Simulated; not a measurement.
# TiAl: energy over the lattice constants a and c

How does the energy of TiAl (P-6m2, No. 187; 2 atoms in the cell) change over two coordinates at once? A grid of runs gives the map.

Computed with an electronic-structure code (DFT PBE, scalar-relativistic, plane waves, PAW, unless a step's input says otherwise).

40 further runs of the same task are left out: 40 set aside as unsound or not needed.

## Step 1: Starting point

Symmetry: P-6m2, No. 187, hexagonal system. Conventional cell: a = 2.867 Å, b = 2.867 Å, c = 4.678 Å, α = 90.00°, β = 90.00°, γ = 120.00°. Ti (site symmetry -6m2) has 6 Al at 2.87 Å and 6 Ti at 2.87 Å as nearest neighbours. Al (site symmetry -6m2) is surrounded by 6 Ti at 2.87 Å and 6 Al at 2.87 Å.

Coordinates:

```xyz
2
Lattice="2.8673 0.0000 0.0000 -1.4336 2.4831 0.0000 0.0000 0.0000 4.6781" Properties=species:S:1:pos:R:3 pbc="T T T"
Ti    0.0000    0.0000    0.0000
Al    0.0000    1.6554    2.3390
```

The structure comes from the Materials Project (structure only).

## Step 2: A first look at the start

input.yaml

```yaml
crystal:
  lattice:
    - [2.8672622327, 0.0, 0.0]
    - [-1.4336311163, 2.4831219328, 0.0]
    - [0.0, 0.0, 4.678083]
  atoms:
    - { symbol: Ti, position: [0.0, 0.0, 0.0] }
    - { symbol: Al, position: [0.33333333, 0.66666667, 0.5] }
basis:
  ecutwfc: 520.0
kpoints:
  mp_grid: { grid: [9, 9, 4] }
hamiltonian:
  xc: pbe
  pseudopotentials: { kind: paw, paw: { folder: soft_1 } }
scf:
  occupations: { method: gaussian, width: 0.1 }
output:
  forces: true
  stress: true
  eigenvalues: true
```

Started as:

```
$ dft run input.yaml --threads 1 --pin off --max-ram 2048MiB --backend cpu --events-out ev --progress --plain --runs-dir out
```

The program printed (excerpt; [...] marks lines left out):

```text
[...]
SCF converged after 7 iterations
Free energy (F): -3037.686287 eV
[...]
E sigma→0 (E₀):  -3037.679584 eV
Entropy (-TS):   -0.013407 eV (-6.704 meV/atom)
Fermi energy:    10.435793 eV
[...]
--- Forces (eV/Å), atoms counted from 1 ---
  atom   1  Ti    -0.00000000     0.00000000     0.00000000
  atom   2  Al     0.00000000     0.00000000    -0.00000000
[...]
--- Stress (GPa, compression-positive) ---
        0.589438      -0.000000       0.000000
       -0.000000       0.589438       0.000000
        0.000000       0.000000      -0.464875
  P = ⅓ Tr σ = 0.2380 GPa (2.380 kbar)
--- Band table (eV; the first three rows and the last of 36) ---
  k-point 0: bands = ["-46.0748", "-22.4166", "-21.9848", "-21.9848", "1.4721", "8.1249", "8.5655", "11.7049", "11.7049", "13.1882", "13.1882", "14.3025"]
[...]
```

Wall time 0.69 s (1 thread of AMD EPYC 9R45 (Zen 5), shared host); peak memory 0.37 GiB.

Read-out: pressure 0.2 GPa, largest force 0.00 eV/Å, gap on this mesh none (metal). The gap decides the next run's mesh: 18×18×10 points.

## Step 3: Full relaxation

input.yaml, as its differences from that of step 2:

```diff
@@ -11,3 +11,3 @@
 kpoints:
-  mp_grid: { grid: [9, 9, 4] }
+  mp_grid: { grid: [18, 18, 10] }
 hamiltonian:
@@ -21 +21,10 @@
   eigenvalues: true
+  write_density: true
+  write_potential: true
+  elf: true
+  volumetric_format: npy
+relax:
+  adjacent_minimum: "off"
+  f_tol: 0.005
+  max_steps: 80
+  cell: { stress_tol: 0.05 }
```

Started as:

```
$ dft run input.yaml --threads 1 --pin off --max-ram 2048MiB --backend cpu --events-out ev --progress --plain --runs-dir out
```

The program printed:

```text
Warning: RAYON_NUM_THREADS=1 ignored (pool sized by the plan → 1); use --threads N
Engine: dft, x86_64-unknown-linux-gnu
Pseudopotentials: kind: paw
Pseudopotential: Ti, paw, valence charge 12, recommended cutoff 420 eV (normal), <dir>
Pseudopotential: Al, paw, valence charge 3, recommended cutoff 420 eV (normal), <dir>
Functional definition: PBE
  parameter kappa = 0.804
  parameter beta = 0.06672455060314922
  exchange = pbe_x(kappa = kappa, mu = beta*pi^2/3)
  correlation = pbe_c(beta = beta)
Crystal: 2 atoms, lattice volume = 33.307 Å³
Basis set: ecut = 520 eV, 917 PW (Γ), exchange–correlation on 48×48×72 points (8 copies of the dense FFT grid, shifted against one another)
Bands: 12, of which v1, the nominal top of the filled ones, is band 8 counted from 1 (7 counted from 0)
Symmetry: 12 space group operations
Space group: P-6m2 (ITA 187), of the structure as read, at distance tolerance 3.2e-5 Å
k-points: 222 of 3240 (time reversal used)
Non-local potential: Ti, projectors of the file, l = 0: 3, l = 1: 2, l = 2: 3, l = 3: 1
Non-local potential: Al, projectors of the file, l = 0: 2, l = 1: 2, l = 2: 1
PAW form: soft (Blöchl's): semilocal exchange-correlation on the pseudo side does not see the compensation charge
PAW one-centre angular grid: Ti, 590 points (default); XC on 64 Gauss nodes
PAW one-centre angular grid: Al, 110 points (default); XC on 64 Gauss nodes
Initial density: superposition of atomic densities (chi_scale 0.1, normalization cell, long waves kept (reshape's long-wave potential 0.00 eV rms))
Initial wavefunctions: pseudopotential atomic-orbital guess
Functional: x = pbe(κ = 0.804, μ = 0.2195149727645171), c = pbe(β = 0.06672455060314922)
SCF iter   1: F=—  HF=-3037.970152 eV  |F-HF|=—  |Δ(HF+E_count)|=         —  Δρ=4.11e-2  dr2=8.21e-1  ethr=3.10e-3  ⟨swp⟩=4.8  Hψ=13561  notcnv=0
preconditioner: auto → none  [metal: Δε(μ)=0.005 eV  Ē_g=5.230 eV  σ=0.100 eV  W_gap=0.03  n_scr=2 (ndim 8)  ℏωp=17.0 eV  f_vac=0.000  D(μ)=2.53/eV (n_scr^D=34)  sad-step TF]
SCF iter   2: F=—  HF=-3037.798128 eV  |F-HF|=—  |Δ(HF+E_count)|=   1.72e-1  Δρ=2.18e-2  dr2=3.77e-1  ethr=3.10e-3  ⟨swp⟩=2.0  Hψ=5334  notcnv=0  defer=53
SCF iter   3: F=—  HF=-3037.689175 eV  |F-HF|=—  |Δ(HF+E_count)|=   1.09e-1  Δρ=6.58e-3  dr2=2.57e-2  ethr=2.51e-3  ⟨swp⟩=2.0  Hψ=4317  notcnv=0  defer=53
SCF iter   4: F=—  HF=-3037.681763 eV  |F-HF|=—  |Δ(HF+E_count)|=   7.41e-3  Δρ=1.37e-3  dr2=6.39e-4  ethr=1.71e-4  ⟨swp⟩=2.3  Hψ=5894  notcnv=0  defer=57
SCF iter   5: F=—  HF=-3037.681597 eV  |F-HF|=—  |Δ(HF+E_count)|=   1.66e-4  Δρ=3.05e-4  dr2=2.26e-5  ethr=4.26e-6  ⟨swp⟩=2.2  Hψ=3389  notcnv=0  defer=57
SCF iter   6: F=—  HF=-3037.681576 eV  |F-HF|=—  |Δ(HF+E_count)|=   2.08e-5  Δρ=4.65e-5  dr2=4.28e-7  ethr=1.50e-7  ⟨swp⟩=2.5  Hψ=3551  notcnv=0  defer=57
SCF iter   7: F=-3037.681576 eV  HF=-3037.681576 eV  |F-HF|=1.85e-9  |Δ(HF+E_count)|=   2.87e-7  Δρ=3.74e-6  dr2=4.23e-9  ethr=6.67e-10  ⟨swp⟩=8.6  Hψ=15980  notcnv=0
SCF 1 converged in 7 iterations: F = -3037.681576 eV  dr2 = 4.23e-9
relax step   1: F+E_penalty+E_count = -3037.68157606 eV  Δ(F+E_penalty+E_count) = +0.000e0 eV  max|allowed force component| = 2.429e-17 eV/Å  Δτ_max = 0.0000 Å  P = +0.206 GPa  Ω = 33.307 Å³  (7 SCF iters, dr2 threshold 1.00e-7 eV, accepted)
Crystal: 2 atoms, lattice volume = 33.417 Å³
Initial density: handed on by an earlier stage of this run
Initial wavefunctions: those handed on with the density
iter 1 solved again at ethr=2.91e-6 eV; its pass at ethr=3.10e-3 eV (dr2=4.36e-4 eV) is discarded
SCF iter   1: F=—  HF=-3037.682847 eV  |F-HF|=—  |Δ(HF+E_count)|=         —  Δρ=9.11e-4  dr2=4.34e-4  ethr=2.91e-6  ⟨swp⟩=1.9  Hψ=17039  notcnv=0
preconditioner: auto → none  [metal: Δε(μ)=0.014 eV  Ē_g=5.071 eV  σ=0.100 eV  W_gap=0.08  n_scr=2 (ndim 8)  ℏωp=17.0 eV  f_vac=0.000  D(μ)=2.61/eV (n_scr^D=34)]
SCF iter   2: F=—  HF=-3037.682779 eV  |F-HF|=—  |Δ(HF+E_count)|=   6.76e-5  Δρ=3.55e-4  dr2=3.19e-5  ethr=2.90e-6  ⟨swp⟩=1.3  Hψ=2810  notcnv=0
SCF iter   3: F=—  HF=-3037.682766 eV  |F-HF|=—  |Δ(HF+E_count)|=   1.30e-5  Δρ=1.00e-4  dr2=3.81e-6  ethr=2.12e-7  ⟨swp⟩=2.2  Hψ=3369  notcnv=0
iter 4 did not close the SCF: its close was put off for the readings that it lacked (scf_convergence_deferred on its scf_iter line)
SCF iter   4: F=-3037.682766 eV  HF=-3037.682766 eV  |F-HF|=3.52e-8  |Δ(HF+E_count)|=   3.52e-8  Δρ=2.06e-5  dr2=6.23e-8  ethr=2.54e-8  ⟨swp⟩=2.2  Hψ=3354  notcnv=0
iter 5 did not close the SCF: its close was put off for the readings that it lacked (scf_convergence_deferred on its scf_iter line)
SCF iter   5: F=-3037.682766 eV  HF=-3037.682766 eV  |F-HF|=1.66e-10  |Δ(HF+E_count)|=   4.25e-8  Δρ=2.62e-6  dr2=1.47e-9  ethr=4.16e-10  ⟨swp⟩=2.2  Hψ=3461  notcnv=0
SCF iter   6: F=-3037.682766 eV  HF=-3037.682766 eV  |F-HF|=8.19e-12  |Δ(HF+E_count)|=  5.23e-10  Δρ=2.64e-7  dr2=1.73e-11  ethr=9.82e-12  ⟨swp⟩=3.5  Hψ=11490  notcnv=0
SCF 2 converged in 6 iterations: F = -3037.682766 eV  dr2 = 1.73e-11
relax step   2: F+E_penalty+E_count = -3037.68276607 eV  Δ(F+E_penalty+E_count) = -1.190e-3 eV  max|allowed force component| = 4.915e-17 eV/Å  Δτ_max = 0.0000 Å  P = -0.008 GPa  Ω = 33.417 Å³  energy of the carried Pulay correction = -1.236e-5 eV  (6 SCF iters, dr2 threshold 2.00e-7 eV, accepted)
Crystal: 2 atoms, lattice volume = 33.413 Å³
iter 1 solved again at ethr=9.54e-9 eV; its pass at ethr=3.10e-3 eV (dr2=1.43e-6 eV) is discarded
SCF iter   1: F=—  HF=-3037.682787 eV  |F-HF|=—  |Δ(HF+E_count)|=         —  Δρ=6.00e-5  dr2=1.79e-6  ethr=9.54e-9  ⟨swp⟩=2.0  Hψ=16361  notcnv=0
preconditioner: auto → none  [metal: Δε(μ)=0.016 eV  Ē_g=5.067 eV  σ=0.100 eV  W_gap=0.09  n_scr=2 (ndim 8)  ℏωp=17.0 eV  f_vac=0.000  D(μ)=2.61/eV (n_scr^D=34)]
SCF iter   2: F=—  HF=-3037.682773 eV  |F-HF|=—  |Δ(HF+E_count)|=   1.37e-5  Δρ=2.39e-5  dr2=1.46e-7  ethr=9.54e-9  ⟨swp⟩=1.7  Hψ=3009  notcnv=0
SCF iter   3: F=—  HF=-3037.682773 eV  |F-HF|=—  |Δ(HF+E_count)|=   1.18e-8  Δρ=6.42e-6  dr2=1.61e-8  ethr=9.71e-10  ⟨swp⟩=2.3  Hψ=3378  notcnv=0
iter 4 did not close the SCF: its close was put off for the readings that it lacked (scf_convergence_deferred on its scf_iter line)
SCF iter   4: F=-3037.682773 eV  HF=-3037.682773 eV  |F-HF|=1.55e-10  |Δ(HF+E_count)|=  7.87e-10  Δρ=1.42e-6  dr2=2.86e-10  ethr=1.07e-10  ⟨swp⟩=2.5  Hψ=3731  notcnv=0
iter 5 did not close the SCF: its close was put off for the readings that it lacked (scf_convergence_deferred on its scf_iter line)
SCF iter   5: F=-3037.682773 eV  HF=-3037.682773 eV  |F-HF|=2.27e-12  |Δ(HF+E_count)|=  1.76e-10  Δρ=1.94e-7  dr2=7.02e-12  ethr=1.91e-12  ⟨swp⟩=2.1  Hψ=3556  notcnv=0
SCF iter   6: F=-3037.682773 eV  HF=-3037.682773 eV  |F-HF|=1.82e-12  |Δ(HF+E_count)|=  3.64e-12  Δρ=1.77e-8  dr2=6.82e-14  ethr=1.00e-12  ⟨swp⟩=3.2  Hψ=9631  notcnv=0
SCF 3 converged in 6 iterations: F = -3037.682773 eV  dr2 = 6.82e-14
relax step   3: F+E_penalty+E_count = -3037.68277285 eV  Δ(F+E_penalty+E_count) = -6.776e-6 eV  max|allowed force component| = 5.479e-17 eV/Å  Δτ_max = 0.0000 Å  P = -0.005 GPa  Ω = 33.413 Å³  energy of the carried Pulay correction = -1.186e-5 eV  (6 SCF iters, accepted)
Initial wavefunctions: pseudopotential atomic-orbital guess (no wavefunctions were taken with the density)
iter 1 solved again at ethr=1.08e-8 eV; its pass at ethr=3.10e-3 eV (dr2=1.62e-6 eV) is discarded
SCF iter   1: F=—  HF=-3037.682800 eV  |F-HF|=—  |Δ(HF+E_count)|=         —  Δρ=7.91e-6  dr2=1.21e-9  ethr=1.08e-8  ⟨swp⟩=3.0  Hψ=21131  notcnv=0
preconditioner: auto → none  [metal: Δε(μ)=0.015 eV  Ē_g=5.068 eV  σ=0.100 eV  W_gap=0.09  n_scr=2 (ndim 8)  ℏωp=17.0 eV  f_vac=0.000  D(μ)=2.61/eV (n_scr^D=34)]
SCF iter   2: F=—  HF=-3037.682787 eV  |F-HF|=—  |Δ(HF+E_count)|=   1.34e-5  Δρ=3.91e-6  dr2=3.12e-10  ethr=8.08e-12  ⟨swp⟩=2.0  Hψ=4382  notcnv=0
SCF iter   3: F=—  HF=-3037.682787 eV  |F-HF|=—  |Δ(HF+E_count)|=   9.13e-9  Δρ=1.01e-6  dr2=5.55e-11  ethr=2.08e-12  ⟨swp⟩=3.0  Hψ=4412  notcnv=0
iter 4 did not close the SCF: its close was put off for the readings that it lacked (scf_convergence_deferred on its scf_iter line)
SCF iter   4: F=-3037.682787 eV  HF=-3037.682787 eV  |F-HF|=0.00e0  |Δ(HF+E_count)|=  5.61e-10  Δρ=1.10e-7  dr2=3.70e-12  ethr=1.00e-12  ⟨swp⟩=2.1  Hψ=3972  notcnv=0
iter 5 did not close the SCF: its close was put off for the readings that it lacked (scf_convergence_deferred on its scf_iter line)
SCF iter   5: F=-3037.682787 eV  HF=-3037.682787 eV  |F-HF|=9.09e-13  |Δ(HF+E_count)|=  1.82e-12  Δρ=5.40e-8  dr2=6.53e-13  ethr=1.00e-12  ⟨swp⟩=1.0  Hψ=2664  notcnv=0
iter 6 did not close the SCF: its close was put off for the readings that it lacked (scf_convergence_deferred on its scf_iter line)
SCF iter   6: F=-3037.682787 eV  HF=-3037.682787 eV  |F-HF|=4.55e-13  |Δ(HF+E_count)|=  4.55e-13  Δρ=2.24e-9  dr2=8.82e-16  ethr=1.00e-12  ⟨swp⟩=1.0  Hψ=2664  notcnv=0
iter 7 did not close the SCF: its close was put off for the readings that it lacked (scf_convergence_deferred on its scf_iter line)
SCF iter   7: F=-3037.682787 eV  HF=-3037.682787 eV  |F-HF|=4.55e-13  |Δ(HF+E_count)|=  4.55e-13  Δρ=7.50e-10  dr2=9.49e-17  ethr=1.00e-12  ⟨swp⟩=1.0  Hψ=2664  notcnv=0
SCF iter   8: F=-3037.682787 eV  HF=-3037.682787 eV  |F-HF|=0.00e0  |Δ(HF+E_count)|=    0.00e0  Δρ=3.34e-10  dr2=2.51e-17  ethr=1.00e-12  ⟨swp⟩=1.0  Hψ=6218  notcnv=0
SCF 4 converged in 8 iterations: F = -3037.682787 eV  dr2 = 2.51e-17
relax step   4: F+E_penalty+E_count = -3037.68278671 eV  Δ(F+E_penalty+E_count) = -1.387e-5 eV  max|allowed force component| = 5.884e-17 eV/Å  Δτ_max = 0.0000 Å  P = -0.004 GPa  Ω = 33.413 Å³  stress off target by 5.59e-3 GPa  SCF on the basis re-selected at this cell (its energy is not comparable with the rows above)  (8 SCF iters)
basis re-selected at this cell: Δ(F+E_penalty+E_count) = -1.387e-5 eV, ΔP = +0.001 GPa vs the last step (what re-selecting the basis moved, of the pressure what is left beyond the Pulay correction that the steps carried, after the strain that the cell walked since its last selection, with what the two solves' SCF thresholds leave and, on support functions, any second-order correction that the steps lacked; it is no measure of the basis error at this ecutwfc). This SCF's stress stands 5.59e-3 GPa from its target on what of the cell is left free (relax.cell.stress_tol is 5.00e-2 GPa) and its largest allowed force component is 5.88e-17 eV/Å (relax.f_tol is 5.00e-3 eV/Å): within both
SCF converged after 8 iterations
Free energy (F): -3037.682787 eV
Harris-Foulkes:  -3037.682787 eV  (|F-HF|=0.00e0)
Internal energy: -3037.669758 eV  (E = F + TS)
E sigma→0 (E₀):  -3037.676272 eV
Entropy (-TS):   -0.013028 eV (-6.514 meV/atom)
Fermi energy:    10.351189 eV
--- Per-component energies (eV) ---
  E_band       = -171.280473
  E_kinetic    = 303.203896
  E_local      = -1211.754513  (includes V_loc(G=0)·N_el)
  E_nonlocal   = 70.838829
  E_hartree    = 509.134544
  E_xc         = -153.915662
  E_vxc        = -174.710514  (∫ρ·V_xc dr)
  E_paw        = -1511.577299  (= ΣΔE_a)
  E_vpaw       = -177.127229  (= ΣTr[D̂ρ^β])
  E_aug_tail   = -0.000029  (compensation charges beyond the density's cutoff)
  E_ewald      = -1043.599523
  E_smearing   = -0.013028  (= −TS)
  E_closure    = 0.000000  (closes the sum)
  Σ components = -3037.682787   (vs F -3037.682787, Δ=0.00e0)
--- Forces (eV/Å), atoms counted from 1 ---
  atom   1  Ti    -0.00000000    -0.00000000     0.00000000
  atom   2  Al     0.00000000    -0.00000000     0.00000000
  max |Σ_I F_I| component: 1.23e-16 eV/Å
--- Stress (GPa, compression-positive) ---
       -0.003937       0.000000       0.000000
        0.000000      -0.003937       0.000000
        0.000000       0.000000      -0.005586
  P = ⅓ Tr σ = -0.0045 GPa (-0.045 kbar)
--- Band table (eV; the first three rows and the last of 222) ---
  k-point 0: bands = ["-46.1471", "-22.4783", "-22.0757", "-22.0757", "1.4732", "8.1114", "8.6106", "11.6227", "11.6227", "13.0860", "13.0860", "14.3684"]
  k-point 1: bands = ["-46.1471", "-22.4788", "-22.0756", "-22.0756", "1.5366", "7.5320", "9.0545", "11.6240", "11.6240", "13.0781", "13.0781", "14.5845"]
  k-point 2: bands = ["-46.1471", "-22.4799", "-22.0756", "-22.0756", "1.7179", "6.7201", "9.5010", "11.6275", "11.6275", "13.0577", "13.0577", "15.1845"]
  k-point 221: bands = ["-46.0456", "-22.4610", "-22.4577", "-22.3795", "8.3684", "8.3742", "9.6832", "9.7035", "10.3576", "11.6044", "13.6857", "14.8025"]
--- Relaxed structure (3 steps of the walk, 3 accepted, 1 SCFs on fresh bases) ---
  F+E_penalty+E_count = -3037.68278671 eV   max|allowed force component| = 5.884e-17 eV/Å   (the final SCF, on the basis selected at the relaxed cell)
  cell:  # Å, volume = 33.4127 Å³
    - [2.8809683428436967, -2.9005413697564257e-11, 8.329879819800705e-31]
    - [-1.4404841713967287, 2.4949917724159003, -7.180955403933363e-20]
    - [-2.9869365998521533e-33, -1.3528576649726487e-19, 4.648409514601204]
  atoms:
    - { symbol: Ti, position: [-1.8503717008154225e-17, 1.8503717008154225e-17, -1.492383963346467e-34] }
    - { symbol: Al, position: [0.33333333333333326, 0.6666666666666666, 0.5] }
```

Wall time 15 s (1 thread of AMD EPYC 9R45 (Zen 5), shared host); peak memory 0.52 GiB.

Relaxation path:

```csv
step,E - E(step 1) (eV/cell),largest force component (eV/Å),pressure (GPa),volume (Å³)
1,0.0000,0.0000,0.21,33.31
2,-0.0012,0.0000,-0.01,33.42
3,-0.0012,0.0000,-0.01,33.41
4,-0.0012,0.0000,0.00,33.41
```

Step 1 is the start. Step 4 repeats the geometry before it on a plane-wave basis chosen anew for that cell, so its energy need not be comparable with the rows above.

|  | before | after | change |
| --- | --- | --- | --- |
| a (Å) | 2.867 | 2.881 | +0.5 % |
| b (Å) | 2.867 | 2.881 | +0.5 % |
| c (Å) | 4.678 | 4.648 | -0.6 % |
| volume (Å³/atom) | 16.65 | 16.71 | +0.3 % |
| shortest distance (Å) | 2.866 | 2.858 | -0.3 % |
| space group (0.01 Å) | P-6m2 | P-6m2 | same |

Forces and stress were held to the start's 12 operations: a distortion of lower symmetry was not tested.

Density in a lattice plane of the grid's cell (edges 2.88 and 4.65 Å, at 0.000 of the third edge), which holds Ti.

Values in e/Å³, 12 rows by 8 columns:
```
 7.76  4.62  1.01  0.26  0.20  0.26  1.01  4.62
 1.27  0.73  0.29  0.19  0.18  0.19  0.29  0.73
 0.22  0.20  0.18  0.18  0.19  0.18  0.18  0.20
 0.18  0.18  0.19  0.20  0.20  0.20  0.19  0.18
 0.19  0.20  0.21  0.20  0.19  0.20  0.21  0.20
 0.20  0.21  0.21  0.19  0.18  0.19  0.21  0.21
 0.19  0.20  0.21  0.20  0.19  0.20  0.21  0.20
 0.18  0.18  0.19  0.20  0.20  0.20  0.19  0.18
 0.22  0.20  0.18  0.18  0.19  0.18  0.18  0.20
 1.27  0.73  0.29  0.19  0.18  0.19  0.29  0.73
 7.76  4.62  1.01  0.26  0.20  0.26  1.01  4.62
12.20  8.17  1.93  0.33  0.21  0.33  1.93  8.17
```
Columns run along the first of these edges and rows up along the second, over one cell in 8 and 12 even steps from the bottom left corner. Atoms in the plane (fractional): Ti at (1.00, 1.00).

ELF in the same plane.

Ten even steps from ' ' (0.10) to '@' (0.76):
```
%%@@@@##--  ..::..  --##@@@@
@@@@%%++..  ::--::  ..++%%@@
%%##==..  ..--==--..  ..==##
::..      ::++**++::      ..
      ..--++**##**++--..    
::----==++####%%####++==----
++******##############******
############******##########
%%%%%%%%##**++==++**##%%%%%%
%%%%%%%%##**==--==**##%%%%%%
%%%%%%%%##**++==++**##%%%%%%
############******##########
++******##############******
::----==++####%%####++==----
      ..--++**##**++--..    
::..      ::++**++::      ..
%%##==..  ..--==--..  ..==##
@@@@%%++..  ::--::  ..++%%@@
%%@@@@##--  ..::..  --##@@@@
**%%@@%%==....::....==%%@@%%
```
Columns run along the first of these edges and rows up along the second, over one cell in 14 and 20 even steps from the bottom left corner. Atoms in the plane (fractional): Ti at (1.00, 1.00).

Both are smooth fields of the valence electrons: close to the nuclei they are not physical.

Outside the cores ELF peaks at 0.84 beside Al, off the lines to its neighbours, 1.2 Å from Al; 0.56 between the atoms, 1.7 Å from Ti.

## Step 4: Reference run

input.yaml

```yaml
crystal:
  lattice:
    - [2.8809683428, 0.0, 0.0]
    - [-1.4404841714, 2.4949917724, 0.0]
    - [0.0, 0.0, 4.6484095146]
  atoms:
    - { symbol: Ti, position: [0.0, 0.0, 0.0] }
    - { symbol: Al, position: [0.3333333333, 0.6666666667, 0.5] }
basis:
  ecutwfc: 520.0
kpoints:
  mp_grid: { grid: [18, 18, 10] }
hamiltonian:
  xc: pbe
  pseudopotentials: { kind: paw, paw: { folder: soft_1 } }
scf:
  occupations: { method: gaussian, width: 0.15 }
output:
  forces: true
  stress: true
  eigenvalues: true
  write_density: true
  write_potential: true
  elf: true
  volumetric_format: npy
```

Started as:

```
$ dft run input.yaml --threads 1 --pin off --max-ram 2048MiB --backend cpu --events-out ev --progress --plain --runs-dir out
```

The program printed (excerpt; [...] marks lines left out):

```text
Warning: RAYON_NUM_THREADS=1 ignored (pool sized by the plan → 1); use --threads N
[...]
[... 4 set-up lines as earlier in the session ...]
[...]
Crystal: 2 atoms, lattice volume = 33.413 Å³
[...]
  atom   1  Ti    -0.00000000     0.00000000     0.00000000
  atom   2  Al     0.00000000    -0.00000000     0.00000000
[...]
--- Stress (GPa, compression-positive) ---
        0.065325       0.000000       0.000000
        0.000000       0.065325       0.000000
        0.000000       0.000000      -0.049754
  P = ⅓ Tr σ = 0.0270 GPa (0.270 kbar)
--- Band table (eV; the first three rows and the last of 222) ---
  k-point 0: bands = ["-46.1449", "-22.4762", "-22.0735", "-22.0735", "1.4728", "8.1122", "8.6108", "11.6243", "11.6243", "13.0877", "13.0877", "14.3694"]
[...]
```

Wall time 4.2 s (1 thread of AMD EPYC 9R45 (Zen 5), shared host); peak memory 0.48 GiB.

Density in a lattice plane of the grid's cell (edges 2.88 and 4.65 Å, at 0.667 of the third edge), which holds Al.

Ten even steps from '0' (0.06 e/Å³) to '9' (0.86 e/Å³):
```
42222222235776
22222222223443
11112221112222
11122221111111
11222222111111
11222222211111
11211112211111
11110001111111
11100000111111
11000000111111
11100000111111
11110001111111
11211112211111
11222222211111
11222222111111
11122221111111
11112221112222
22222222223443
42222222235776
53222222246997
```
Columns run along the first of these edges and rows up along the second, over one cell in 14 and 20 even steps from the bottom left corner. Atoms in the plane (fractional): Al at (0.33, 0.50).

ELF in the same plane.

Ten even steps from '0' (0.06) to '9' (0.84):
```
11246753112332
01357764100110
02478875310000
24689987521001
46899998753223
67899998765445
67665566766556
65310013566666
64101100356666
63006910256666
64101100356666
65310013566666
67665566766556
67899998765445
46899998753223
24689987521001
02478875310000
01357764100110
11246753112332
11246652112443
```
Columns run along the first of these edges and rows up along the second, over one cell in 14 and 20 even steps from the bottom left corner. Atoms in the plane (fractional): Al at (0.33, 0.50).

Both are smooth fields of the valence electrons: close to the nuclei they are not physical.

Outside the cores ELF peaks at 0.84 beside Al, off the lines to its neighbours, 1.2 Å from Al; 0.56 between the atoms, 1.7 Å from Ti.

## Step 5: Plan of the scan

The energy is mapped over the lattice constants a and c of the conventional cell.

- lattice constant a (and b): 9 values from 2.737 to 3.025 Å
- lattice constant c: 9 values from 4.091 to 5.206 Å

Nothing else is relaxed (symmetry fixes all fractional coordinates). Energies count from the relaxed crystal. Points are written as (first, second).


(Continued in part 2 of 2.)
